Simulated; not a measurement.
# Al2O3: levels at named points, part 4 of 4

Aim: the gap, band edges and levels at named points of Al2O3.

unnamed code; DFT PBEsol, scalar-relativistic, plane waves, PAW. Steps at another level of theory say so in their titles or inputs.

## Step 7: The run at HSE06

input.yaml reads:

```yaml
crystal:
  lattice:
    - [2.3868314042, 1.3780377537, 4.3384122721]
    - [-2.3868314042, 1.3780377537, 4.3384122721]
    - [0.0, -2.7560755075, 4.3384122721]
  atoms:
    - { symbol: Al, position: [0.3520631068, 0.3520631068, 0.3520631068] }
    - { symbol: Al, position: [0.1479368932, 0.1479368932, 0.1479368932] }
    - { symbol: Al, position: [0.6479368932, 0.6479368932, 0.6479368932] }
    - { symbol: Al, position: [0.8520631068, 0.8520631068, 0.8520631068] }
    - { symbol: O, position: [0.5558662935, 0.9441337065, 0.25] }
    - { symbol: O, position: [0.25, 0.5558662935, 0.9441337065] }
    - { symbol: O, position: [0.9441337065, 0.25, 0.5558662935] }
    - { symbol: O, position: [0.4441337065, 0.0558662935, 0.75] }
    - { symbol: O, position: [0.75, 0.4441337065, 0.0558662935] }
    - { symbol: O, position: [0.0558662935, 0.75, 0.4441337065] }
basis:
  ecutwfc: 420
kpoints:
  mp_grid: { grid: [6, 6, 6] }
  band_path:
    path:
      - [0.0, 0.0, 0.0]
      - [0.5, 0.5, 0.5]
      - [0.766071402, 0.233928598, 0.5]
      - [0.5, -0.233928598, 0.233928598]
      - [0.5, 0.0, 0.0]
      - [0.366964299, -0.366964299, 0.0]
      - [0.633035701, 0.0, 0.366964299]
      - [0.5, 0.0, 0.5]
    npoints: 1
hamiltonian:
  xc: hse06
scf:
  occupations: { method: fixed }
  n_extra_bands: 8
output:
  eigenvalues: true
```

Run with:

```sh
> dft run input.yaml --threads 4 --pin off --max-ram 10240MiB --backend cpu --events-out ev --progress --plain --runs-dir out
```

Standard output:

```text
Warning: RAYON_NUM_THREADS=4 ignored (pool sized by the plan → 4); use --threads N
scf.n_extra_bands = 8 over 24 filled bands (N_el = 48.0): the run solves 32 bands
Engine: dft, x86_64-unknown-linux-gnu
Pseudopotentials: kind: paw
Pseudopotential: Al, paw, valence charge 3, recommended cutoff 420 eV (normal), Al.paw
Pseudopotential: O, paw, valence charge 6, recommended cutoff 420 eV (normal), O.paw
Functional definition: HSE06
  parameter a = 0.25
  parameter omega = 0.11/bohr
  exchange = pbe_x - a*pbe_x_sr(omega) + a*exact_x_sr(omega)
  correlation = pbe_c
davidson cushion auto → on  (no smearing: the cushion is to keep the highest requested band from converging to the state above it; pin scf.eigensolver.cushion to override)
Crystal: 10 atoms, lattice volume = 85.618 Å³
Basis set: ecut = 420 eV, 1653 PW (Γ)
Bands: 32, of which v1, the nominal top of the filled ones, is band 24 counted from 1 (23 counted from 0)
Symmetry: 12 space group operations
Space group: R-3c (ITA 167), of the structure as read, at distance tolerance 4.4e-5 Å
k-points: 32 of 216
Non-local potential: Al, projectors of the file, l = 0: 2, l = 1: 2, l = 2: 1
Non-local potential: O, projectors of the file, l = 0: 2, l = 1: 2, l = 2: 1
PAW form: soft (Blöchl's): semilocal exchange-correlation on the pseudo side does not see the compensation charge
PAW frozen core: Al, regenerated for the run's functional, and the local potential with it (the file was generated under x = pbe(κ = 0.804, μ = 0.2195149727645171), c = pbe(β = 0.06672455060314922))
PAW frozen core: O, regenerated for the run's functional, and the local potential with it (the file was generated under x = pbe(κ = 0.804, μ = 0.2195149727645171), c = pbe(β = 0.06672455060314922))
PAW one-centre angular grid: Al, 110 points (default); XC on 64 Gauss nodes
PAW one-centre angular grid: O, 110 points (default); XC on 96 Gauss nodes
Initial density: superposition of atomic densities (neutral atoms: chi_scale 0, normalization atom), corrected by the library's trained network
Initial wavefunctions: pseudopotential atomic-orbital guess
Functional: x = pbe(κ = 0.804, μ = 0.2195149727645171), c = pbe(β = 0.06672455060314922), warm-up for x = pbe(κ = 0.804, μ = 0.2195149727645171) + 0.25 (exact − pbe) at short range (hse, ω = 0.20786987370883472 Å⁻¹), c = pbe(β = 0.06672455060314922); HSE06 as pw.x's `hse` composes it (authors' and Libxc's form: `xc: wpbeh`)
SCF iter   1: F=—  HF=-5569.578548 eV  |F-HF|=—  |Δ(HF+E_count)|=         —  Δρ=1.58e-3  dr2=8.97e-4  ethr=1.77e-3  ⟨swp⟩=2.0  Hψ=7843  notcnv=0
preconditioner: auto → none  [insulator: Δε(μ)=6.138 eV  Ē_g=17.037 eV  n_scr=20 (ndim 8)  ℏωp=27.8 eV  f_vac=0.000]
SCF iter   2: F=-5569.580627 eV  HF=-5569.580064 eV  |F-HF|=5.63e-4  |Δ(HF+E_count)|=   1.52e-3  Δρ=7.58e-4  dr2=1.11e-4  ethr=1.87e-6  ⟨swp⟩=5.4  Hψ=3542  notcnv=0  defer=4
SCF 1 stopped early in 2 iterations: F = -5569.580627 eV  dr2 = 1.11e-4
Initial density: handed on by an earlier stage of this run
Initial wavefunctions: those handed on with the density
Functional: x = pbe(κ = 0.804, μ = 0.2195149727645171) + 0.25 (exact − pbe) at short range (hse, ω = 0.20786987370883472 Å⁻¹), c = pbe(β = 0.06672455060314922); HSE06 as pw.x's `hse` composes it (authors' and Libxc's form: `xc: wpbeh`)
Exchange kernel: α = 0.2500, screened, ω = 0.2079 Å⁻¹, Wigner–Seitz truncation, v(0) = 1046.9237 eV·Å³, q-mesh 6×6×6, nearest image of the exchange supercell L = 28.64 Å, pair-density grid 24×24×24, without the augmentation charges, whose exchange is taken in its separable form by FFT convolution over the k-point mesh (sized by the pseudopotential files, 27×27×32 at the most), smooth part of the exact exchange by density-matrix convolution
Frozen-core exchange: fock
SCF iter   1: F=—  HF=-5570.983469 eV  |F-HF|=—  |Δ(HF+E_count)|=         —  Δρ=7.54e-3  dr2=2.50e-2  ethr=2.31e-6  ⟨swp⟩=8.4  Hψ=5714  notcnv=0
preconditioner: auto → none  [insulator: Δε(μ)=7.964 eV  Ē_g=19.573 eV  n_scr=20 (ndim 8)  ℏωp=27.8 eV  f_vac=0.000]
SCF iter   2: F=—  HF=-5570.973792 eV  |F-HF|=—  |Δ(HF+E_count)|=   9.68e-3  Δρ=3.88e-3  dr2=5.44e-3  ethr=2.31e-6  ⟨swp⟩=4.0  Hψ=3632  notcnv=0
SCF iter   3: F=—  HF=-5570.986804 eV  |F-HF|=—  |Δ(HF+E_count)|=   1.30e-2  Δρ=1.46e-3  dr2=1.86e-3  ethr=2.31e-6  ⟨swp⟩=4.2  Hψ=3319  notcnv=0
SCF iter   4: F=—  HF=-5570.986284 eV  |F-HF|=—  |Δ(HF+E_count)|=   5.20e-4  Δρ=5.74e-4  dr2=2.70e-4  ethr=2.31e-6  ⟨swp⟩=3.9  Hψ=3285  notcnv=0
iter 5 solved again at ethr=1.25e-8 eV; its pass at ethr=4.53e-7 eV (dr2=5.98e-6 eV) is discarded
SCF iter   5: F=—  HF=-5570.986206 eV  |F-HF|=—  |Δ(HF+E_count)|=   7.80e-5  Δρ=9.63e-5  dr2=1.67e-5  ethr=1.25e-8  ⟨swp⟩=4.2  Hψ=5549  notcnv=0
eigensolver tolerance schedule: the retry pair's looser diagonalisation over-reported the residual by 0.21 of it (diagonalisation noise at 0.22 of the residual, at the tolerance the schedule requests for it); recorded, not acted on — ethr = c·dr2/N_el stays at c = 1.0e-1
SCF iter   6: F=-5570.986322 eV  HF=-5570.986328 eV  |F-HF|=6.29e-6  |Δ(HF+E_count)|=   1.22e-4  Δρ=1.03e-4  dr2=8.27e-6  ethr=1.03e-8  ⟨swp⟩=5.6  Hψ=3961  notcnv=0
SCF 2 stopped early in 6 iterations: F = -5570.986322 eV  dr2 = 8.27e-6
hybrid outer 1: dexx = +1.609e-2 eV, tail = 3.75e-5 eV
Exchange kernel: α = 0.2500, screened, ω = 0.2079 Å⁻¹, Wigner–Seitz truncation, v(0) = 1046.9237 eV·Å³, q-mesh 6×6×6, nearest image of the exchange supercell L = 28.64 Å, pair-density grid 24×24×24, without the augmentation charges, whose exchange is taken in its separable form by FFT convolution over the k-point mesh (sized by the pseudopotential files, 27×27×32 at the most), smooth part of the exact exchange by density-matrix convolution
Frozen-core exchange: fock
SCF iter   1: F=—  HF=-5570.986435 eV  |F-HF|=—  |Δ(HF+E_count)|=         —  Δρ=3.38e-5  dr2=6.48e-7  ethr=3.91e-7  ⟨swp⟩=3.7  Hψ=2373  notcnv=0
preconditioner: auto → none  [insulator: Δε(μ)=7.992 eV  Ē_g=19.568 eV  n_scr=20 (ndim 8)  ℏωp=27.8 eV  f_vac=0.000]
SCF iter   2: F=—  HF=-5570.986435 eV  |F-HF|=—  |Δ(HF+E_count)|=   3.62e-7  Δρ=1.58e-5  dr2=1.42e-7  ethr=1.25e-9  ⟨swp⟩=5.6  Hψ=4068  notcnv=0
SCF iter   3: F=-5570.986435 eV  HF=-5570.986435 eV  |F-HF|=2.65e-8  |Δ(HF+E_count)|=   1.62e-8  Δρ=9.64e-6  dr2=9.02e-8  ethr=1.94e-10  ⟨swp⟩=4.0  Hψ=3351  notcnv=0
SCF 3 converged in 3 iterations: F = -5570.986435 eV  dr2 = 9.02e-8
hybrid outer 2: dexx = +4.405e-7 eV, tail = 1.98e-7 eV, Δε = 2.61e-3 eV (about 2.62e-4 eV left of the loop's levels)
the search or the solves at the SCF's close seem to have found levels that the self-consistency loop had missed (the run counts 1). By its estimate they hold under 1e-12 electrons; where the run keeps them, the occupations were computed again with them
NSCF: frozen V_eff on 8 k-points
hybrid SCF converged: 2 outer / 9 inner (+2 warm-up), last move |dexx| = 4.41e-7 eV, tail = 1.98e-7 eV
Stability not checked: this state was not tested for a lower state beside it, because the functional holds exact exchange (a hybrid, or Hartree-Fock), whose exchange loop this test does not read (fock_operator; see scf.lower_state_search)
Free energy (F): -5570.986436 eV
Frozen-core exchange: fock
Harris-Foulkes:  -5570.986436 eV  (|F-HF|=2.65e-8)
Internal energy: -5570.986436 eV  (E = F + TS)
E sigma→0 (E₀):  -5570.986436 eV
Fermi energy:    6.375307 eV
--- Per-component energies (eV) ---
  E_band       = -22.972363
  E_kinetic    = 1189.221144
  E_local      = -1987.965046  (includes V_loc(G=0)·N_el)
  E_nonlocal   = 316.085056
  E_hartree    = 740.202238
  E_xc         = -494.359562
  E_vxc        = -557.140079  (∫ρ·V_xc dr)
  E_exx        = -136.236080  (= α·E_x^exact, valence–valence)
  E_paw        = -2806.294060  (= ΣΔE_a)
  E_vpaw       = -191.123991  (= ΣTr[D̂ρ^β])
  E_aug_tail   = 0.015057  (compensation charges beyond the density's cutoff)
  E_ewald      = -2391.315831
  E_core_change = -0.339352  (= ΣΔE_core)
  E_smearing   = -0.000000  (= −TS)
  E_closure    = -0.000000  (closes the sum)
  Σ components = -5570.986436   (vs F -5570.986436, Δ=0.00e0)
--- Band table (eV; the first three rows and the last of 32) ---
  k-point 0: bands = ["-14.4308", "-12.0226", "-11.7386", "-11.7386", "-11.4093", "-11.4093", "-0.9131", "0.1240", "0.5264", "0.5264", "1.6876", "1.7742", "1.7742", "2.8631", "3.2728", "4.9128", "4.9128", "5.0187", "5.0187", "5.7884", "5.7884", "6.3233", "6.3233", "6.3753", "14.3662", "17.3559", "19.1583", "19.9066", "19.9066", "20.0511", "20.7240", "20.7240"]
  k-point 1: bands = ["-14.2819", "-12.1008", "-11.8183", "-11.7665", "-11.4790", "-11.4197", "-0.7513", "-0.1311", "0.3329", "1.0932", "1.1692", "1.7203", "2.7127", "3.4367", "3.5645", "4.3963", "4.7718", "4.9451", "5.1004", "5.4372", "5.5899", "5.9859", "6.2759", "6.3139", "15.0123", "17.8881", "18.6824", "19.5318", "19.6321", "19.8227", "20.9633", "20.9838"]
  k-point 2: bands = ["-13.8591", "-12.5729", "-11.7939", "-11.7613", "-11.6267", "-11.4851", "-0.5624", "-0.0927", "0.1722", "0.9926", "1.8011", "2.3412", "3.1935", "3.7929", "3.9637", "4.1091", "4.4385", "4.5180", "4.8655", "4.9686", "5.4436", "5.7539", "6.1047", "6.1596", "16.3960", "18.1217", "18.4367", "18.8937", "19.2187", "19.8335", "20.6962", "20.7028"]
  k-point 31: bands = ["-13.3944", "-13.3944", "-11.5932", "-11.5932", "-11.5932", "-11.5932", "0.4594", "0.4594", "1.6922", "1.6922", "1.6922", "1.6922", "2.1034", "2.1034", "3.9565", "3.9565", "4.2583", "4.2583", "4.2583", "4.2583", "5.9539", "5.9539", "5.9539", "5.9539", "16.9184", "16.9184", "19.4241", "19.4241", "21.0465", "21.0465", "21.1544", "21.1544"]
```

Wall time 1.8 min (4 threads of AMD EPYC 7R13 (Zen 3), shared host); peak memory 3 GiB.

Levels at named points, in eV from the top of the last band filled by count:

```csv
point,band 22,band 23,band 24,band 25,band 26,band 27
Γ,-0.05,-0.05,0.00,7.99,10.98,12.78
T,-0.42,-0.42,-0.42,10.54,10.54,13.05
H_2,-0.92,-0.58,-0.58,11.63,11.63,12.07
H_0,-0.92,-0.58,-0.58,11.63,11.63,12.07
L,-1.01,-0.32,-0.32,11.37,11.37,11.60
S_0,-0.93,-0.64,-0.34,11.45,11.45,11.65
S_2,-0.93,-0.64,-0.34,11.45,11.45,11.65
F,-0.96,-0.80,-0.31,11.47,11.69,11.87
```

## Step 8: The ladder

```csv
level,k mesh,gap (eV),least direct gap (eV),top at,bottom at,CPU time (s)
PBEsol on the hybrid's mesh,6×6×6,6.03,6.03,Γ,Γ,4.6
HSE06,6×6×6,7.99,7.99,Γ,Γ,390
```

Gaps are by band count over the mesh and the named points; a gap of 0 means that the bands overlap or touch.

## Step 9: What came out

This closing draws on all 4 parts. Changes of volume or cell count from the first structure of part 1.

```
                                                               quantity                                                                        value
                                            relaxed cell (conventional)  a = 4.774 Å, b = 4.774 Å, c = 13.015 Å, α = 90.00°, β = 90.00°, γ = 120.00°
                                                   space group (0.01 Å)                                                               R-3c (No. 167)
                                                                 volume                                                                 8.56 Å³/atom
formation energy (elements from runs with the same settings, not shown)                                                                -3.10 eV/atom
                                                             gap, HSE06                                                              7.99 eV, direct
```

The cell grew by 0.7 % in volume on relaxing. Measured lattice constant a of Al2O3: 4.7586 Å (powder; “Effects of physical and chemical pressure on charge density wave transitions in LaAg1-xAuxSb2 single crystals”, 2022, arxiv:2211.11873). This calculation gives 4.774 Å (+0.3 %). 2 values of this kind are on record (4.7586 to 4.763 Å); this one was drawn at random, those with a stated uncertainty first. Measured lattice constant c of Al2O3: 13.007 Å (300 K; ceramic; “New Sustainable Multilayered Membranes Based on ZrVTi for Hydrogen Purification”, 2022, pmc:9317777). This calculation gives 13.015 Å (+0.1 %). 2 values of this kind are on record in papers (12.9903 to 13.007 Å); this one was drawn at random among those near their median, those with a stated uncertainty first. That is the cell relaxed with PBEsol, without thermal expansion or zero-point motion. At HSE06 the gap is 7.99 eV, from Γ to Γ. Measured gap of Al2O3: 8.7 eV (optical; quoted in “Multi-petahertz electron interference in Cr:Al2O3 solid-state material”, 2018, pmc:5906618). This calculation gives 7.99 eV (-0.71 eV). That is HSE06, the nearest rung, at the geometry relaxed with PBEsol, without temperature or excitons.
